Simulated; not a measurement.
# NbCo2: energy against volume, part 2 of 2

This session on NbCo2 sets out to follow the energy without spin against volume.

DFT PBE, scalar-relativistic, plane waves, PAW. The steps go on from the part before.

## 7. V/V0 = 1, start: no spin polarisation

input.yaml

```yaml
crystal:
  lattice:
    - [0.0, 3.387, 3.387]
    - [3.387, 0.0, 3.387]
    - [3.387, 3.387, 0.0]
  atoms:
    - { symbol: Nb, position: [0.5, 0.5, 0.5] }
    - { symbol: Nb, position: [0.75, 0.75, 0.75] }
    - { symbol: Co, position: [0.125, 0.125, 0.125] }
    - { symbol: Co, position: [0.625, 0.125, 0.125] }
    - { symbol: Co, position: [0.125, 0.125, 0.625] }
    - { symbol: Co, position: [0.125, 0.625, 0.125] }
basis:
  ecutwfc: 420
kpoints:
  mp_grid: { grid: [10, 10, 10] }
hamiltonian:
  xc: pbe
scf:
  occupations: { method: gaussian, width: 0.1 }
  lower_state_search: "off"
output:
  forces: true
  stress: true
  eigenvalues: true
  write_density: true
  write_potential: true
  elf: true
  volumetric_format: npy
```

Started as:

```sh
$ dft run input.yaml --threads 1 --pin off --max-ram 2560MiB --backend cpu --events-out ev --progress --plain --runs-dir out
```

The program printed (excerpt; [...] marks lines left out):

```text
Warning: RAYON_NUM_THREADS=1 ignored (pool sized by the plan → 1); use --threads N
[...]
Pseudopotentials: kind: paw
Pseudopotential: Nb, paw, valence charge 13, recommended cutoff 420 eV (normal), Nb.paw
Pseudopotential: Co, paw, valence charge 17, recommended cutoff 420 eV (normal), Co.paw
Functional definition: PBE
[...]
Crystal: 6 atoms, lattice volume = 77.710 Å³
Basis set: ecut = 420 eV, 1471 PW (Γ), exchange–correlation on 72×72×72 points (8 copies of the dense FFT grid, shifted against one another)
Bands: 57, of which v1, the nominal top of the filled ones, is band 47 counted from 1 (46 counted from 0)
Symmetry: 48 space group operations
Space group: Fd-3m (ITA 227), of the structure as read, at distance tolerance 4.3e-5 Å
k-points: 47 of 1000
[...]
SCF iter   1: F=—  HF=-29610.147975 eV  |F-HF|=—  |Δ(HF+E_count)|=         —  Δρ=4.90e-3  dr2=1.47e-2  ethr=1.77e-3  ⟨swp⟩=5.7  Hψ=8335  notcnv=0
[...]
SCF iter   6: F=-29610.150380 eV  HF=-29610.150380 eV  |F-HF|=9.79e-8  |Δ(HF+E_count)|=   4.96e-8  Δρ=2.17e-5  dr2=9.34e-8  ethr=1.06e-10  ⟨swp⟩=11.1  Hψ=18063  notcnv=0
[...]
SCF converged after 6 iterations
Free energy (F): -29610.150380 eV
[...]
E sigma→0 (E₀):  -29610.125155 eV
Entropy (-TS):   -0.050450 eV (-8.408 meV/atom)
Fermi energy:    18.926058 eV
[...]
--- Forces (eV/Å), atoms counted from 1 ---
  atom   1  Nb     0.00000000     0.00000000     0.00000000
  atom   2  Nb     0.00000000     0.00000000     0.00000000
  atom   3  Co     0.00000000    -0.00000000     0.00000000
  atom   4  Co     0.00000000    -0.00000000     0.00000000
  atom   5  Co     0.00000000     0.00000000     0.00000000
  atom   6  Co     0.00000000    -0.00000000     0.00000000
[...]
--- Stress (GPa, compression-positive) ---
       -4.654663      -0.000000       0.000000
        0.000000      -4.654663       0.000000
       -0.000000       0.000000      -4.654663
  P = ⅓ Tr σ = -4.6547 GPa (-46.547 kbar)
--- Band table (eV; the first three rows and the last of 47) ---
[...]
```

Run time: 7 s. Hardware: 1 thread of INTEL XEON PLATINUM 8581C at 2.30GHz (Emerald Rapids), shared host; peak memory 0.5 GiB.

Axes a, b and c in the maps are those of this run's conventional cell (a, b, c = 6.774, 6.774, 6.774 Å).

Density in a lattice plane of the grid's cell (edges 6.77 and 6.77 Å, at 0.125 of the third edge), which holds Co.

Ten even steps from '0' (0.23 e/Å³) to '9' (37.24 e/Å³):
```
000000000000000000001110
000000000000000000005951
000000000000000000005951
000000000000000000001110
000000000000000000000000
000000000000001110000000
000000000000015950000000
000000000000015950000000
000000000000001110000000
000000000000000000000000
000000001110000000000000
000000005951000000000000
000000005951000000000000
000000001110000000000000
000000000000000000000000
001110000000000000000000
015950000000000000000000
015950000000000000000000
001110000000000000000000
000000000000000000000000
```
Columns run along the first of these edges and rows up along the second, over one cell in 24 and 20 even steps from the bottom left corner. Atoms in the plane (fractional): Co at (0.12, 0.12), Co at (0.62, 0.62), Co at (0.38, 0.38), Co at (0.88, 0.88).

ELF in the same plane.

Values, 12 rows by 12 columns:
```
0.17 0.35 0.32 0.29 0.26 0.19 0.27 0.19 0.32 0.20 0.75 0.76
0.18 0.32 0.20 0.27 0.19 0.26 0.29 0.32 0.35 0.19 0.74 0.75
0.30 0.29 0.27 0.48 0.27 0.29 0.30 0.20 0.19 0.26 0.19 0.20
0.29 0.26 0.19 0.27 0.20 0.32 0.18 0.75 0.74 0.19 0.35 0.32
0.28 0.19 0.26 0.29 0.32 0.35 0.17 0.76 0.75 0.20 0.32 0.19
0.51 0.28 0.29 0.30 0.18 0.17 0.28 0.17 0.18 0.30 0.29 0.27
0.27 0.19 0.32 0.20 0.75 0.76 0.17 0.35 0.32 0.29 0.26 0.19
0.29 0.32 0.35 0.19 0.74 0.75 0.18 0.32 0.20 0.27 0.19 0.26
0.30 0.20 0.19 0.26 0.19 0.20 0.30 0.29 0.27 0.48 0.27 0.29
0.18 0.75 0.74 0.19 0.35 0.32 0.29 0.26 0.19 0.27 0.20 0.32
0.17 0.76 0.75 0.20 0.32 0.19 0.28 0.19 0.26 0.29 0.32 0.35
0.28 0.17 0.18 0.30 0.29 0.27 0.51 0.28 0.29 0.30 0.18 0.17
```
Columns run along the first of these edges and rows up along the second, over one cell in 12 and 12 even steps from the bottom left corner. Atoms in the plane (fractional): Co at (0.12, 0.12), Co at (0.62, 0.62), Co at (0.38, 0.38), Co at (0.88, 0.88).

Both are smooth fields of the valence electrons: close to the nuclei they are not physical.

Result: -4935.0209 eV/atom at zero smearing, pressure -4.65 GPa and no gap on the mesh.

## 8. V/V0 = 1.04, start: no spin polarisation

Changes to input.yaml since step 7:

```diff
@@ -2,5 +2,5 @@
   lattice:
-    - [0.0, 3.387, 3.387]
-    - [3.387, 0.0, 3.387]
-    - [3.387, 3.387, 0.0]
+    - [0.0, 3.4315709007, 3.4315709007]
+    - [3.4315709007, 0.0, 3.4315709007]
+    - [3.4315709007, 3.4315709007, 0.0]
   atoms:
@@ -25,5 +25 @@
   eigenvalues: true
-  write_density: true
-  write_potential: true
-  elf: true
-  volumetric_format: npy
```

Started as:

```sh
$ dft run input.yaml --threads 1 --pin off --max-ram 2560MiB --backend cpu --events-out ev --progress --plain --runs-dir out
```

The program printed (excerpt; [...] marks lines left out):

```text
[...]
SCF converged after 6 iterations
Free energy (F): -29609.982711 eV
[...]
E sigma→0 (E₀):  -29609.955388 eV
Entropy (-TS):   -0.054645 eV (-9.107 meV/atom)
Fermi energy:    18.055583 eV
[...]
--- Forces (eV/Å), atoms counted from 1 ---
  atom   1  Nb     0.00000000     0.00000000     0.00000000
  atom   2  Nb     0.00000000     0.00000000     0.00000000
  atom   3  Co     0.00000000    -0.00000000    -0.00000000
  atom   4  Co     0.00000000    -0.00000000     0.00000000
  atom   5  Co     0.00000000    -0.00000000     0.00000000
  atom   6  Co     0.00000000    -0.00000000     0.00000000
[...]
--- Stress (GPa, compression-positive) ---
      -12.339366       0.000000      -0.000000
        0.000000     -12.339366       0.000000
        0.000000       0.000000     -12.339366
  P = ⅓ Tr σ = -12.3394 GPa (-123.394 kbar)
--- Band table (eV; the first three rows and the last of 47) ---
[...]
```

Wall time 5.4 s (1 thread of INTEL XEON PLATINUM 8581C at 2.30GHz (Emerald Rapids), shared host); peak memory 0.53 GiB.

Result: -4934.9926 eV/atom at zero smearing, pressure -12.34 GPa and no gap on the mesh.

## 9. V/V0 = 1.1, start: no spin polarisation

Changes to input.yaml since step 8:

```diff
@@ -2,5 +2,5 @@
   lattice:
-    - [0.0, 3.4315709007, 3.4315709007]
-    - [3.4315709007, 0.0, 3.4315709007]
-    - [3.4315709007, 3.4315709007, 0.0]
+    - [0.0, 3.4963327511, 3.4963327511]
+    - [3.4963327511, 0.0, 3.4963327511]
+    - [3.4963327511, 3.4963327511, 0.0]
   atoms:
@@ -25 +25,5 @@
   eigenvalues: true
+  write_density: true
+  write_potential: true
+  elf: true
+  volumetric_format: npy
```

Started as:

```sh
$ dft run input.yaml --threads 1 --pin off --max-ram 2560MiB --backend cpu --events-out ev --progress --plain --runs-dir out
```

The program printed (excerpt; [...] marks lines left out):

```text
[...]
SCF converged after 7 iterations
Free energy (F): -29609.489486 eV
[...]
E sigma→0 (E₀):  -29609.459163 eV
Entropy (-TS):   -0.060646 eV (-10.108 meV/atom)
Fermi energy:    16.865705 eV
[...]
--- Forces (eV/Å), atoms counted from 1 ---
  atom   1  Nb    -0.00000000    -0.00000000     0.00000000
  atom   2  Nb    -0.00000000     0.00000000    -0.00000000
  atom   3  Co     0.00000000    -0.00000000    -0.00000000
  atom   4  Co     0.00000000    -0.00000000     0.00000000
  atom   5  Co     0.00000000     0.00000000     0.00000000
  atom   6  Co     0.00000000    -0.00000000     0.00000000
[...]
--- Stress (GPa, compression-positive) ---
      -21.057191       0.000000      -0.000000
       -0.000000     -21.057191       0.000000
        0.000000      -0.000000     -21.057191
  P = ⅓ Tr σ = -21.0572 GPa (-210.572 kbar)
--- Band table (eV; the first three rows and the last of 47) ---
[...]
```

Wall time 8.6 s (1 thread of INTEL XEON PLATINUM 8581C at 2.30GHz (Emerald Rapids), shared host); peak memory 0.5 GiB.

Axes a, b and c in the maps are those of this run's conventional cell (a, b, c = 6.993, 6.993, 6.993 Å).

Density in a lattice plane of the grid's cell (edges 6.99 and 6.99 Å, at 0.125 of the third edge), which holds Co.

Values in e/Å³, 12 rows by 12 columns:
```
 0.56  0.24  0.22  0.22  0.21  0.30  0.51  0.31  0.22  0.55 11.82 11.72
 0.55  0.22  0.31  0.51  0.30  0.21  0.22  0.22  0.24  0.56 11.73 11.82
 0.25  0.22  0.51  1.17  0.51  0.22  0.25  0.55  0.56  0.36  0.56  0.55
 0.22  0.21  0.30  0.51  0.31  0.22  0.55 11.78 11.83  0.56  0.24  0.22
 0.51  0.30  0.21  0.22  0.22  0.24  0.56 11.73 11.78  0.55  0.22  0.31
 1.18  0.51  0.22  0.25  0.55  0.56  0.35  0.56  0.55  0.25  0.22  0.51
 0.51  0.31  0.22  0.55 11.82 11.72  0.56  0.24  0.22  0.22  0.21  0.30
 0.22  0.22  0.24  0.56 11.73 11.82  0.55  0.22  0.31  0.51  0.30  0.21
 0.25  0.55  0.56  0.36  0.56  0.55  0.25  0.22  0.51  1.17  0.51  0.22
 0.55 11.78 11.83  0.56  0.24  0.22  0.22  0.21  0.30  0.51  0.31  0.22
 0.56 11.73 11.78  0.55  0.22  0.31  0.51  0.30  0.21  0.22  0.22  0.24
 0.35  0.56  0.55  0.25  0.22  0.51  1.18  0.51  0.22  0.25  0.55  0.56
```
Columns run along the first of these edges and rows up along the second, over one cell in 12 and 12 even steps from the bottom left corner. Atoms in the plane (fractional): Co at (0.12, 0.12), Co at (0.62, 0.62), Co at (0.38, 0.38), Co at (0.88, 0.88).

ELF in the same plane.

Ten even steps from '0' (0.16) to '9' (0.95):
```
011112221001210011003430
012211111000000121038983
012100000011111221038983
011001210012221111003430
121013331012100000100000
221001210011003430011112
111000000121038983012211
000011111221038983012100
210012221111003430011001
331012100000100000121013
210011003430011112221001
000121038983012211111000
111221038983012100000011
221111003430011001210012
100000100000121013331012
003430011112221001210011
038983012211111000000121
038983012100000011111221
003430011001210012221111
100000121013331012100000
```
Columns run along the first of these edges and rows up along the second, over one cell in 24 and 20 even steps from the bottom left corner. Atoms in the plane (fractional): Co at (0.12, 0.12), Co at (0.62, 0.62), Co at (0.38, 0.38), Co at (0.88, 0.88).

Both are smooth fields of the valence electrons: close to the nuclei they are not physical.

This run gives -4934.9099 eV/atom at zero smearing, pressure -21.06 GPa and no gap on the mesh.

## 10. V/V0 = 1.18, start: no spin polarisation

Changes to input.yaml since step 9:

```diff
@@ -2,5 +2,5 @@
   lattice:
-    - [0.0, 3.4963327511, 3.4963327511]
-    - [3.4963327511, 0.0, 3.4963327511]
-    - [3.4963327511, 3.4963327511, 0.0]
+    - [0.0, 3.5791167544, 3.5791167544]
+    - [3.5791167544, 0.0, 3.5791167544]
+    - [3.5791167544, 3.5791167544, 0.0]
   atoms:
@@ -25,5 +25 @@
   eigenvalues: true
-  write_density: true
-  write_potential: true
-  elf: true
-  volumetric_format: npy
```

Started as:

```sh
$ dft run input.yaml --threads 1 --pin off --max-ram 2560MiB --backend cpu --events-out ev --progress --plain --runs-dir out
```

The program printed (excerpt; [...] marks lines left out):

```text
Warning: RAYON_NUM_THREADS=1 ignored (pool sized by the plan → 1); use --threads N
[...]
[... 4 set-up lines as earlier in the session ...]
[...]
Crystal: 6 atoms, lattice volume = 91.698 Å³
Basis set: ecut = 420 eV, 1807 PW (Γ), exchange–correlation on 72×72×72 points (8 copies of the dense FFT grid, shifted against one another)
Bands: 57, of which v1, the nominal top of the filled ones, is band 47 counted from 1 (46 counted from 0)
[... 1 set-up line as earlier in the session ...]
Space group: Fd-3m (ITA 227), of the structure as read, at distance tolerance 4.5e-5 Å
k-points: 47 of 1000
[...]
SCF iter   1: F=—  HF=-29608.507350 eV  |F-HF|=—  |Δ(HF+E_count)|=         —  Δρ=7.20e-3  dr2=4.75e-2  ethr=1.77e-3  ⟨swp⟩=5.5  Hψ=7963  notcnv=0
[...]
SCF iter   7: F=-29608.509739 eV  HF=-29608.509739 eV  |F-HF|=2.52e-8  |Δ(HF+E_count)|=   3.37e-9  Δρ=7.26e-6  dr2=2.60e-8  ethr=1.06e-10  ⟨swp⟩=7.1  Hψ=8827  notcnv=0
[...]
SCF converged after 7 iterations
Free energy (F): -29608.509739 eV
[...]
E sigma→0 (E₀):  -29608.475681 eV
Entropy (-TS):   -0.068115 eV (-11.353 meV/atom)
Fermi energy:    15.463274 eV
[...]
--- Forces (eV/Å), atoms counted from 1 ---
  atom   1  Nb    -0.00000000     0.00000000     0.00000000
  atom   2  Nb    -0.00000000     0.00000000     0.00000000
  atom   3  Co     0.00000000    -0.00000000     0.00000000
  atom   4  Co     0.00000000    -0.00000000     0.00000000
  atom   5  Co     0.00000000    -0.00000000     0.00000000
  atom   6  Co     0.00000000    -0.00000000    -0.00000000
[...]
--- Stress (GPa, compression-positive) ---
      -28.822698       0.000000      -0.000000
       -0.000000     -28.822698       0.000000
        0.000000      -0.000000     -28.822698
  P = ⅓ Tr σ = -28.8227 GPa (-288.227 kbar)
--- Band table (eV; the first three rows and the last of 47) ---
[...]
```

Wall time 6 s (1 thread of INTEL XEON PLATINUM 8581C at 2.30GHz (Emerald Rapids), shared host); peak memory 0.54 GiB.

Result: -4934.7459 eV/atom at zero smearing, pressure -28.82 GPa and no gap on the mesh.

## 11. What the volume changes

The cell is scaled evenly at fixed fractional positions; V0 is the volume of the base cell. Start: no spin polarisation.

| V/V0 | energy above the lowest (meV/atom) | pressure (GPa) |
| --- | --- | --- |
| 0.80 | 444 | 74.1 |
| 0.86 | 170 | 40.7 |
| 0.92 | 34.3 | 16.9 |
| 0.96 | 0.00 | 4.9 |
| 1.00 | 0.48 | -4.7 |
| 1.04 | 28.8 | -12.3 |
| 1.10 | 111 | -21.1 |
| 1.18 | 275 | -28.8 |

## 12. What came out

This closing draws on all 2 parts.

| quantity | value |
| --- | --- |
| lowest point, start “no spin polarisation” | V/V0 = 0.96 |

For the start “no spin polarisation” the lowest point lies at V/V0 = 0.96. The pressure passes through zero near V/V0 = 0.981, about 12.70 Å³/atom. The base cell is magnetic, so this curve without spin is not the ground state's. Spin polarisation is off in the runs that give these values; a magnetic solution could lie lower.
